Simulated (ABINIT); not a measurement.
Zr2BN:

```
CELL_PARAMETERS angstrom
1.66778 0.96289 5.53544
-1.66778 0.96289 5.53544
0.00000 -1.92579 5.53544
ATOMIC_POSITIONS crystal
Zr 0.74754 0.74754 0.74754
Zr 0.25246 0.25246 0.25246
N 0.00000 0.00000 0.00000
B 0.50000 0.50000 0.50000
```

The cell comes from a database or a generator and needn't be the stable form of this composition.

```yaml
Program: ABINIT 10.8.3 (patched build)
Task: relaxation of cell and atoms
Functional: LDA
Potentials_or_basis: JTH PAW LDA v2.0
Cutoff: 707 eV
k_mesh: 8 × 8 × 8
Occupations: fermi-dirac, width 0.05 eV
Spin: no spin polarisation
```

At the start: pressure -9.4 GPa; volume 13.33 Å³/atom.

Q: Where does the relaxation end?

A: Over 5 steps the energy falls by 19.4 meV/atom and the volume is 12.73 Å³/atom (-4.5 %); space group R-3m (No. 166, to 0.05 Å).

The path:
```csv
step,energy change (eV),largest force (eV/Å),pressure (GPa),volume (Å³)
1,0.0000,0.2981,-9.42,53.34
2,-0.0648,0.2523,-3.71,51.81
3,-0.0767,0.1519,0.35,50.86
4,-0.0772,0.1095,0.16,50.90
5,-0.0776,0.0025,-0.01,50.93
```

Final structure:
```cif
data_structure
_symmetry_space_group_name_H-M 'P 1'
_symmetry_Int_Tables_number 1
_cell_length_a 5.7713
_cell_length_b 5.7713
_cell_length_c 5.7713
_cell_angle_alpha 33.067
_cell_angle_beta 33.067
_cell_angle_gamma 33.067
_cell_volume 50.93
loop_
_atom_site_label
_atom_site_type_symbol
_atom_site_fract_x
_atom_site_fract_y
_atom_site_fract_z
_atom_site_occupancy
Zr1 Zr 0.74677 0.74677 0.74677 1
Zr2 Zr 0.25323 0.25323 0.25323 1
N1 N 0.00000 0.00000 0.00000 1
B1 B 0.50000 0.50000 0.50000 1
```

Timing: the LDA cell relaxation behind this (4 atoms in its input) took 6.6 min (wall time) on 4 MPI ranks of Intel Xeon Platinum 8488C (Sapphire Rapids). The command was `mpirun --bind-to none -np 4 abinit run.abi > log 2>&1`. The host was shared with other jobs, which can slow a run.
